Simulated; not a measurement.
**Li3B: what a guessed cell relaxes into**

Where does this trial cell of Li3B go when cell and atoms are let free?

Method: DFT PBE, scalar-relativistic, plane waves, PAW.

**1. The system as given**

It takes space group I4/mmm (No. 139, tetragonal). Conventional cell: a = 3.674 Å, b = 3.674 Å, c = 7.423 Å, α = 90.00°, β = 90.00°, γ = 90.00°. Around Li (site symmetry -4m2) lie 8 Li at 2.60 to 2.61 Å and 4 B at 2.61 Å. Around Li (site symmetry 4/mmm) lie 4 B at 2.60 Å and 8 Li at 2.61 Å. B (site symmetry 4/mmm) is surrounded by 12 Li at 2.60 to 2.61 Å.

Structure file:

```
CELL_PARAMETERS angstrom
-1.83686 1.83686 3.71168
1.83686 -1.83686 3.71168
1.83686 1.83686 -3.71168
ATOMIC_POSITIONS crystal
Li 0.75000 0.25000 0.50000
Li 0.25000 0.75000 0.50000
Li 0.50000 0.50000 0.00000
B 0.00000 0.00000 0.00000
```

The cell is invented: species swapped into a database cell of La3Er (I4/mmm, No. 139), with Li on the La sites and B on the Er sites. Lengths come from tabulated atomic sizes and are only a guess.

**2. Probe: one point on a coarse mesh**

File input.yaml:

```yaml
crystal:
  lattice:
    - [-1.83686433, 1.83686433, 3.71168058]
    - [1.83686433, -1.83686433, 3.71168058]
    - [1.83686433, 1.83686433, -3.71168058]
  atoms:
    - { symbol: Li, position: [0.75, 0.25, 0.5] }
    - { symbol: Li, position: [0.25, 0.75, 0.5] }
    - { symbol: Li, position: [0.5, 0.5, 0.0] }
    - { symbol: B, position: [0.0, 0.0, 0.0] }
basis:
  ecutwfc: 420
kpoints:
  mp_grid: { grid: [6, 6, 6] }
hamiltonian:
  xc: pbe
scf:
  occupations: { method: gaussian, width: 0.1 }
  lower_state_search: "off"
output:
  forces: true
  stress: true
  eigenvalues: true
```

Command:

```
dft run input.yaml --threads 1 --pin off --max-ram 2048MiB --backend cpu --events-out ev --progress --plain --runs-dir out
```

Output, shortened:

```text
[...]
SCF converged after 6 iterations
Free energy (F): -768.386738 eV
[...]
E sigma→0 (E₀):  -768.378758 eV
Entropy (-TS):   -0.015961 eV (-3.990 meV/atom)
Fermi energy:    2.804161 eV
[...]
--- Forces (eV/Å), atoms counted from 1 ---
  atom   1  Li     0.00000000    -0.00000000     0.00000000
  atom   2  Li    -0.00000000    -0.00000000     0.00000000
  atom   3  Li     0.00000000     0.00000000     0.00000000
  atom   4  B      0.00000000     0.00000000    -0.00000000
[...]
--- Stress (GPa, compression-positive) ---
       -2.775300       0.000000       0.000000
        0.000000      -2.775300       0.000000
        0.000000       0.000000      -4.002928
  P = ⅓ Tr σ = -3.1845 GPa (-31.845 kbar)
--- Band table (eV; the first three rows and the last of 30) ---
  k-point 0: bands = ["-42.9405", "-42.6545", "-42.5913", "-3.9660", "3.0824", "4.5173", "4.5173", "6.6660", "7.8780", "8.0536"]
[...]
```

It took 0.95 s on 1 thread of Arm Neoverse V2, shared host; peak memory 0.29 GiB.

The probe gives pressure -3.2 GPa, largest force 0.00 eV/Å, gap on this mesh none (metal). The coarse relaxation is skipped.

**3. Full relaxation**

Edit input.yaml of step 2 so:

```diff
@@ -13,3 +13,3 @@
 kpoints:
-  mp_grid: { grid: [6, 6, 6] }
+  mp_grid: { grid: [18, 18, 18] }
 hamiltonian:
@@ -18,3 +18,2 @@
   occupations: { method: gaussian, width: 0.1 }
-  lower_state_search: "off"
 output:
@@ -23 +22,10 @@
   eigenvalues: true
+  write_density: true
+  write_potential: true
+  elf: true
+  volumetric_format: npy
+relax:
+  adjacent_minimum: "off"
+  f_tol: 0.01
+  max_steps: 80
+  cell: { stress_tol: 0.05 }
```

Command:

```
dft run input.yaml --threads 1 --pin off --max-ram 2048MiB --backend cpu --events-out ev --progress --plain --runs-dir out
```

Output:

```text
Warning: RAYON_NUM_THREADS=1 ignored (pool sized by the plan → 1); use --threads N
Engine: dft, aarch64-unknown-linux-gnu
Pseudopotentials: kind: paw
Pseudopotential: Li, paw, valence charge 3, recommended cutoff 420 eV (normal), Li.paw
Pseudopotential: B, paw, valence charge 3, recommended cutoff 420 eV (normal), B.paw
Functional definition: PBE
  parameter kappa = 0.804
  parameter beta = 0.06672455060314922
  exchange = pbe_x(kappa = kappa, mu = beta*pi^2/3)
  correlation = pbe_c(beta = beta)
Crystal: 4 atoms, lattice volume = 50.094 Å³
Basis set: ecut = 420 eV, 1001 PW (Γ), exchange–correlation on 64×64×64 points (8 copies of the dense FFT grid, shifted against one another)
Bands: 10, of which v1, the nominal top of the filled ones, is band 6 counted from 1 (5 counted from 0)
Symmetry: 16 space group operations
Space group: I4/mmm (ITA 139), of the structure as read, at distance tolerance 3.7e-5 Å
k-points: 480 of 5832
Non-local potential: Li, projectors of the file, l = 0: 3, l = 1: 2, l = 2: 1
Non-local potential: B, projectors of the file, l = 0: 2, l = 1: 2, l = 2: 1
PAW form: soft (Blöchl's): semilocal exchange-correlation on the pseudo side does not see the compensation charge
PAW one-centre angular grid: Li, 110 points (default); XC on 64 Gauss nodes
PAW one-centre angular grid: B, 110 points (default); XC on 64 Gauss nodes
Initial density: superposition of atomic densities (neutral atoms: chi_scale 0, normalization atom), corrected by the library's trained network
Initial wavefunctions: pseudopotential atomic-orbital guess
Functional: x = pbe(κ = 0.804, μ = 0.2195149727645171), c = pbe(β = 0.06672455060314922)
SCF iter   1: F=—  HF=-768.389757 eV  |F-HF|=—  |Δ(HF+E_count)|=         —  Δρ=1.65e-3  dr2=1.50e-3  ethr=1.77e-3  ⟨swp⟩=4.1  Hψ=26439  notcnv=0
preconditioner: auto → Kerker (q_TF=auto, 2.150 Å⁻¹)  [metal: Δε(μ)=0.005 eV  Ē_g=6.586 eV  σ=0.100 eV  W_gap=0.03  n_scr=10 (ndim 8)  ℏωp=12.9 eV  f_vac=0.000  D(μ)=1.70/eV (n_scr^D=14)]
SCF iter   2: F=—  HF=-768.389860 eV  |F-HF|=—  |Δ(HF+E_count)|=   1.03e-4  Δρ=1.08e-3  dr2=7.50e-4  ethr=1.25e-5  ⟨swp⟩=1.0  Hψ=8658  notcnv=0
SCF iter   3: F=—  HF=-768.389876 eV  |F-HF|=—  |Δ(HF+E_count)|=   1.62e-5  Δρ=1.40e-4  dr2=1.13e-5  ethr=6.25e-6  ⟨swp⟩=1.9  Hψ=5949  notcnv=0
SCF iter   4: F=—  HF=-768.389877 eV  |F-HF|=—  |Δ(HF+E_count)|=   1.48e-6  Δρ=3.60e-5  dr2=9.86e-7  ethr=9.39e-8  ⟨swp⟩=2.3  Hψ=6083  notcnv=0
iter 5 did not close the SCF: its close was put off for the readings that it lacked (scf_convergence_deferred on its scf_iter line)
SCF iter   5: F=-768.389877 eV  HF=-768.389877 eV  |F-HF|=5.25e-9  |Δ(HF+E_count)|=   2.52e-8  Δρ=9.38e-6  dr2=5.86e-8  ethr=8.22e-9  ⟨swp⟩=2.3  Hψ=6334  notcnv=0
SCF iter   6: F=-768.389877 eV  HF=-768.389877 eV  |F-HF|=1.53e-10  |Δ(HF+E_count)|=  5.91e-11  Δρ=1.86e-6  dr2=2.06e-9  ethr=4.88e-10  ⟨swp⟩=4.6  Hψ=23520  notcnv=0
SCF 1 converged in 6 iterations: F = -768.389877 eV  dr2 = 2.06e-9
relax step   1: F+E_penalty+E_count = -768.38987731 eV  Δ(F+E_penalty+E_count) = +0.000e0 eV  max|allowed force component| = 1.214e-17 eV/Å  Δτ_max = 0.0000 Å  P = -3.241 GPa  Ω = 50.094 Å³  (6 SCF iters, dr2 threshold 1.00e-7 eV, accepted)
Crystal: 4 atoms, lattice volume = 46.355 Å³
Basis set: ecut = 420 eV, 911 PW (Γ), exchange–correlation on 64×64×64 points (8 copies of the dense FFT grid, shifted against one another)
Initial density: handed on by an earlier stage of this run
Initial wavefunctions: those handed on with the density
iter 1 solved again at ethr=1.34e-5 eV; its pass at ethr=3.10e-3 eV (dr2=1.61e-3 eV) is discarded
SCF iter   1: F=—  HF=-768.445597 eV  |F-HF|=—  |Δ(HF+E_count)|=         —  Δρ=1.42e-3  dr2=1.63e-3  ethr=1.34e-5  ⟨swp⟩=1.0  Hψ=33893  notcnv=0
preconditioner: auto → Kerker (q_TF=auto, 2.178 Å⁻¹)  [metal: Δε(μ)=0.007 eV  Ē_g=6.925 eV  σ=0.100 eV  W_gap=0.04  n_scr=10 (ndim 8)  ℏωp=13.4 eV  f_vac=0.000  D(μ)=1.65/eV (n_scr^D=14)]
SCF iter   2: F=—  HF=-768.444705 eV  |F-HF|=—  |Δ(HF+E_count)|=   8.92e-4  Δρ=7.88e-4  dr2=4.92e-4  ethr=1.34e-5  ⟨swp⟩=1.3  Hψ=5298  notcnv=0
SCF iter   3: F=—  HF=-768.444448 eV  |F-HF|=—  |Δ(HF+E_count)|=   2.58e-4  Δρ=2.04e-4  dr2=2.51e-5  ethr=4.10e-6  ⟨swp⟩=2.2  Hψ=6184  notcnv=0
SCF iter   4: F=—  HF=-768.444445 eV  |F-HF|=—  |Δ(HF+E_count)|=   2.22e-6  Δρ=2.59e-5  dr2=4.41e-7  ethr=2.10e-7  ⟨swp⟩=2.0  Hψ=7401  notcnv=0
SCF iter   5: F=-768.444445 eV  HF=-768.444445 eV  |F-HF|=9.04e-9  |Δ(HF+E_count)|=   1.22e-7  Δρ=6.96e-6  dr2=3.27e-8  ethr=3.33e-9  ⟨swp⟩=7.2  Hψ=25991  notcnv=0
SCF 2 converged in 5 iterations: F = -768.444445 eV  dr2 = 3.27e-8
relax step   2: F+E_penalty+E_count = -768.44444527 eV  Δ(F+E_penalty+E_count) = -5.457e-2 eV  max|allowed force component| = 1.561e-17 eV/Å  Δτ_max = 0.0000 Å  P = -0.737 GPa  Ω = 46.355 Å³  energy of the carried Pulay correction = +8.976e-4 eV  (5 SCF iters, dr2 threshold 4.00e-7 eV, accepted)
Crystal: 4 atoms, lattice volume = 45.111 Å³
Basis set: ecut = 420 eV, 871 PW (Γ), exchange–correlation on 64×64×64 points (8 copies of the dense FFT grid, shifted against one another)
iter 1 solved again at ethr=1.88e-6 eV; its pass at ethr=3.10e-3 eV (dr2=2.26e-4 eV) is discarded
SCF iter   1: F=—  HF=-768.452443 eV  |F-HF|=—  |Δ(HF+E_count)|=         —  Δρ=8.27e-4  dr2=2.25e-4  ethr=1.88e-6  ⟨swp⟩=2.0  Hψ=35502  notcnv=0
preconditioner: auto → Kerker (q_TF=auto, 2.188 Å⁻¹)  [metal: Δε(μ)=0.003 eV  Ē_g=7.052 eV  σ=0.100 eV  W_gap=0.02  n_scr=10 (ndim 8)  ℏωp=13.5 eV  f_vac=0.000  D(μ)=1.67/eV (n_scr^D=14)]
SCF iter   2: F=—  HF=-768.452368 eV  |F-HF|=—  |Δ(HF+E_count)|=   7.47e-5  Δρ=4.98e-4  dr2=8.00e-5  ethr=1.87e-6  ⟨swp⟩=1.0  Hψ=4800  notcnv=0
SCF iter   3: F=—  HF=-768.452356 eV  |F-HF|=—  |Δ(HF+E_count)|=   1.22e-5  Δρ=6.35e-5  dr2=1.71e-6  ethr=6.66e-7  ⟨swp⟩=2.3  Hψ=6266  notcnv=0
SCF iter   4: F=-768.452356 eV  HF=-768.452356 eV  |F-HF|=2.76e-8  |Δ(HF+E_count)|=   3.37e-7  Δρ=1.09e-5  dr2=8.67e-8  ethr=3.33e-9  ⟨swp⟩=8.5  Hψ=33107  notcnv=0
SCF 3 converged in 4 iterations: F = -768.452356 eV  dr2 = 8.67e-8
relax step   3: F+E_penalty+E_count = -768.45235590 eV  Δ(F+E_penalty+E_count) = -7.911e-3 eV  max|allowed force component| = 6.939e-18 eV/Å  Δτ_max = 0.0000 Å  P = +0.338 GPa  Ω = 45.111 Å³  energy of the carried Pulay correction = +1.234e-3 eV  (4 SCF iters, dr2 threshold 4.00e-7 eV, accepted)
[... from here on, the SCF cycles and remarks between the steps are left out ...]
relax step   4: F+E_penalty+E_count = -768.45879822 eV  Δ(F+E_penalty+E_count) = -6.442e-3 eV  max|allowed force component| = 6.939e-18 eV/Å  Δτ_max = 0.0000 Å  P = +0.678 GPa  Ω = 44.734 Å³  energy of the carried Pulay correction = +1.370e-3 eV  (4 SCF iters, dr2 threshold 4.00e-7 eV, accepted)
relax step   5: F+E_penalty+E_count = -768.47758093 eV  Δ(F+E_penalty+E_count) = -1.878e-2 eV  max|allowed force component| = 8.674e-18 eV/Å  Δτ_max = 0.0000 Å  P = +0.571 GPa  Ω = 44.732 Å³  energy of the carried Pulay correction = +1.458e-3 eV  (5 SCF iters, dr2 threshold 4.00e-7 eV, accepted)
relax step   6: F+E_penalty+E_count = -768.50185508 eV  Δ(F+E_penalty+E_count) = -2.427e-2 eV  max|allowed force component| = 2.255e-17 eV/Å  Δτ_max = 0.0000 Å  P = +0.681 GPa  Ω = 44.452 Å³  energy of the carried Pulay correction = +1.616e-3 eV  (5 SCF iters, dr2 threshold 4.00e-7 eV, accepted)
relax step   7: F+E_penalty+E_count = -768.51590791 eV  Δ(F+E_penalty+E_count) = -1.405e-2 eV  max|allowed force component| = 8.674e-18 eV/Å  Δτ_max = 0.0000 Å  P = +0.999 GPa  Ω = 44.014 Å³  energy of the carried Pulay correction = +1.811e-3 eV  (4 SCF iters, dr2 threshold 4.00e-7 eV, accepted)
relax step   8: F+E_penalty+E_count = -768.51890195 eV  Δ(F+E_penalty+E_count) = -2.994e-3 eV  max|allowed force component| = 1.648e-17 eV/Å  Δτ_max = 0.0000 Å  P = -0.118 GPa  Ω = 45.170 Å³  energy of the carried Pulay correction = +1.537e-3 eV  (5 SCF iters, dr2 threshold 4.00e-7 eV, accepted)
relax step   9: F+E_penalty+E_count = -768.51898965 eV  Δ(F+E_penalty+E_count) = -8.771e-5 eV  max|allowed force component| = 1.301e-17 eV/Å  Δτ_max = 0.0000 Å  P = -0.010 GPa  Ω = 45.052 Å³  energy of the carried Pulay correction = +1.562e-3 eV  (4 SCF iters, dr2 threshold 4.87e-8 eV, accepted)
relax step  10: F+E_penalty+E_count = -768.52040378 eV  Δ(F+E_penalty+E_count) = -1.414e-3 eV  max|allowed force component| = 2.168e-17 eV/Å  Δτ_max = 0.0000 Å  P = +0.029 GPa  Ω = 45.052 Å³  stress off target by 6.99e-2 GPa  SCF on the basis re-selected at this cell (its energy is not comparable with the rows above)  (6 SCF iters)
relax step  11: F+E_penalty+E_count = -768.52046066 eV  Δ(F+E_penalty+E_count) = -5.687e-5 eV  max|allowed force component| = 6.939e-18 eV/Å  Δτ_max = 0.0000 Å  P = +0.004 GPa  Ω = 45.079 Å³  energy of the carried Pulay correction = -7.398e-6 eV  (4 SCF iters, dr2 threshold 1.22e-8 eV, accepted)
iter 1 solved again at ethr=2.23e-9 eV; its pass at ethr=3.10e-3 eV (dr2=2.68e-7 eV) is discarded
SCF iter   1: F=—  HF=-768.520483 eV  |F-HF|=—  |Δ(HF+E_count)|=         —  Δρ=2.25e-5  dr2=5.68e-9  ethr=2.23e-9  ⟨swp⟩=3.0  Hψ=39764  notcnv=0
SCF iter   2: F=—  HF=-768.520467 eV  |F-HF|=—  |Δ(HF+E_count)|=   1.63e-5  Δρ=1.12e-5  dr2=1.34e-9  ethr=4.73e-11  ⟨swp⟩=2.0  Hψ=7770  notcnv=0
SCF iter   3: F=—  HF=-768.520467 eV  |F-HF|=—  |Δ(HF+E_count)|=   3.62e-7  Δρ=1.57e-6  dr2=8.53e-11  ethr=1.12e-11  ⟨swp⟩=2.3  Hψ=6853  notcnv=0
SCF iter   4: F=-768.520467 eV  HF=-768.520467 eV  |F-HF|=1.10e-11  |Δ(HF+E_count)|=   6.88e-9  Δρ=1.72e-7  dr2=8.44e-12  ethr=1.00e-12  ⟨swp⟩=5.0  Hψ=16829  notcnv=0
SCF 12 converged in 4 iterations: F = -768.520467 eV  dr2 = 8.44e-12
relax step  12: F+E_penalty+E_count = -768.52046722 eV  Δ(F+E_penalty+E_count) = -6.566e-6 eV  max|allowed force component| = 3.469e-18 eV/Å  Δτ_max = 0.0000 Å  P = +0.004 GPa  Ω = 45.079 Å³  stress off target by 8.28e-3 GPa  SCF on the basis re-selected at this cell (its energy is not comparable with the rows above)  (4 SCF iters)
basis re-selected at this cell: Δ(F+E_penalty+E_count) = -6.566e-6 eV, ΔP = +0.000 GPa vs the last step (what re-selecting the basis moved, of the pressure what is left beyond the Pulay correction that the steps carried, after the strain that the cell walked since its last selection, with what the two solves' SCF thresholds leave and, on support functions, any second-order correction that the steps lacked; it is no measure of the basis error at this ecutwfc). This SCF's stress stands 8.28e-3 GPa from its target on what of the cell is left free (relax.cell.stress_tol is 5.00e-2 GPa) and its largest allowed force component is 3.47e-18 eV/Å (relax.f_tol is 1.00e-2 eV/Å): within both
SCF converged after 4 iterations
Free energy (F): -768.520467 eV
Harris-Foulkes:  -768.520467 eV  (|F-HF|=1.10e-11)
Internal energy: -768.512935 eV  (E = F + TS)
E sigma→0 (E₀):  -768.516701 eV
Entropy (-TS):   -0.007533 eV (-1.883 meV/atom)
Fermi energy:    3.213722 eV
--- Per-component energies (eV) ---
  E_band       = -248.299459
  E_kinetic    = 108.600229
  E_local      = -352.895195  (includes V_loc(G=0)·N_el)
  E_nonlocal   = -86.396705
  E_hartree    = 99.972224
  E_xc         = -62.279972
  E_vxc        = -76.997400  (∫ρ·V_xc dr)
  E_paw        = -141.585843  (= ΣΔE_a)
  E_vpaw       = -40.554826  (= ΣTr[D̂ρ^β])
  E_aug_tail   = -0.000001  (compensation charges beyond the density's cutoff)
  E_ewald      = -333.927671
  E_smearing   = -0.007533  (= −TS)
  E_closure    = 0.000000  (closes the sum)
  Σ components = -768.520467   (vs F -768.520467, Δ=0.00e0)
--- Forces (eV/Å), atoms counted from 1 ---
  atom   1  Li    -0.00000000     0.00000000     0.00000000
  atom   2  Li    -0.00000000     0.00000000     0.00000000
  atom   3  Li    -0.00000000     0.00000000    -0.00000000
  atom   4  B      0.00000000     0.00000000    -0.00000000
  max |Σ_I F_I| component: 1.39e-17 eV/Å
--- Stress (GPa, compression-positive) ---
        0.008277      -0.000000      -0.000000
       -0.000000       0.008277      -0.000000
        0.000000       0.000000      -0.004251
  P = ⅓ Tr σ = 0.0041 GPa (0.041 kbar)
--- Band table (eV; the first three rows and the last of 480) ---
  k-point 0: bands = ["-42.5400", "-41.6720", "-41.6320", "-3.6177", "4.9956", "4.9956", "4.9963", "8.6849", "8.6849", "8.6870"]
  k-point 1: bands = ["-42.5397", "-41.6718", "-41.6325", "-3.5871", "4.8380", "4.8388", "4.9042", "8.7140", "8.8465", "8.8495"]
  k-point 2: bands = ["-42.5389", "-41.6711", "-41.6338", "-3.4958", "4.4538", "4.4548", "4.6412", "8.7987", "9.2280", "9.2335"]
  k-point 479: bands = ["-42.5306", "-41.6639", "-41.6473", "-1.9570", "1.2692", "2.3567", "2.3567", "6.3412", "9.7320", "12.1015"]
--- Relaxed structure (10 steps of the walk, 10 accepted, 2 SCFs on fresh bases) ---
  F+E_penalty+E_count = -768.52046722 eV   max|allowed force component| = 3.469e-18 eV/Å   (the final SCF, on the basis selected at the relaxed cell)
  cell:  # Å, volume = 45.0791 Å³
    - [-1.9970486030431363, 1.9970486030431363, 2.825778821226088]
    - [1.9970486030431363, -1.9970486030431363, 2.825778821226088]
    - [1.9970486030431363, 1.9970486030431363, -2.825778821226088]
  atoms:
    - { symbol: Li, position: [0.75, 0.25, 0.5] }
    - { symbol: Li, position: [0.25, 0.75, 0.5] }
    - { symbol: Li, position: [0.5, 0.5, 2.327365055214177e-33] }
    - { symbol: B, position: [5.210337344906027e-35, 2.249013085664377e-33, 2.3287898254392784e-33] }
```

Wall time 2.6 min (1 thread of Arm Neoverse V2, shared host); peak memory 0.55 GiB.

The steps of the relaxation:

| step | energy from step 1 (eV/cell) | largest force component (eV/Å) | pressure (GPa) | volume (Å³) |
| --- | --- | --- | --- | --- |
| 1 | 0.0000 | 0.0000 | -3.24 | 50.09 |
| 2 | -0.0546 | 0.0000 | -0.74 | 46.36 |
| 3 | -0.0625 | 0.0000 | 0.34 | 45.11 |
| 4 | -0.0689 | 0.0000 | 0.68 | 44.73 |
| 5 | -0.0877 | 0.0000 | 0.57 | 44.73 |
| 6 | -0.1120 | 0.0000 | 0.68 | 44.45 |
| 7 | -0.1260 | 0.0000 | 1.00 | 44.01 |
| 8 | -0.1290 | 0.0000 | -0.12 | 45.17 |
| 9 | -0.1291 | 0.0000 | -0.01 | 45.05 |
| 10 | -0.1305 | 0.0000 | 0.03 | 45.05 |
| 11 | -0.1306 | 0.0000 | 0.00 | 45.08 |
| 12 | -0.1306 | 0.0000 | 0.00 | 45.08 |

Step 1 is the start. Steps 10, 12 each repeat the geometry before them on a plane-wave basis chosen anew, so the energy can jump there without any move.

Lengths and angles in the start's conventional setting:

|  | before | after | change |
| --- | --- | --- | --- |
| a (Å) | 3.674 | 3.994 | +8.7 % |
| b (Å) | 3.674 | 3.994 | +8.7 % |
| c (Å) | 7.423 | 5.652 | -23.9 % |
| volume (Å³/atom) | 12.52 | 11.27 | -10.0 % |
| shortest distance (Å) | 2.598 | 2.446 | -5.8 % |
| space group (0.01 Å) | I4/mmm | Fm-3m | changed |

The run keeps the 16 symmetry operations of the start, so it could not have lowered the symmetry.

The maps below are laid out on this run's own conventional cell (a, b, c = 5.649, 5.649, 5.652 Å).

Density in a lattice plane of the grid's cell (edges 5.65 and 5.65 Å, at 0.000 of the third edge), which holds Li and B.

Ten even steps from '0' (0.08 e/Å³) to '9' (9.48 e/Å³):
```
000000000003530000000000
000000000000000000000000
000000000000000000000000
000000000000000000000000
000000000000000000000000
000000000000000000000000
000000000000000000000000
000000000000000000000000
530000000000000000000003
961000000000000000000016
530000000000000000000003
000000000000000000000000
000000000000000000000000
000000000000000000000000
000000000000000000000000
000000000000000000000000
000000000000000000000000
000000000000000000000000
000000000003530000000000
000000000016961000000000
```
Columns run along the first of these edges and rows up along the second, over one cell in 24 and 20 even steps from the bottom left corner. Atoms in the plane (fractional): Li at (0.00, 0.50), Li at (0.50, 0.00), B at (0.00, 0.00), B at (0.50, 0.50).

ELF in the same plane.

Ten even steps from '0' (0.02) to '9' (0.96):
```
025787641038983014678752
567877642001210024677876
888776543100000134567788
877765433443334433456777
776543334567776543334567
334433456777877765433443
000134567788888776543100
210024677876567877642001
983014678752025787641038
995014788730003788741059
983014678752025787641038
210024677876567877642001
000134567788888776543100
334433456777877765433443
776543334567776543334567
877765433443334433456777
888776543100000134567788
567877642001210024677876
025787641038983014678752
003788741059995014788730
```
Columns run along the first of these edges and rows up along the second, over one cell in 24 and 20 even steps from the bottom left corner. Atoms in the plane (fractional): Li at (0.00, 0.50), Li at (0.50, 0.00), B at (0.00, 0.00), B at (0.50, 0.50).

Both are smooth fields of the valence electrons: close to the nuclei they are not physical.

Outside the cores ELF peaks at 0.80 in the shell around B, 1.0 Å from B.

(Part 1 of 2 ends here.)
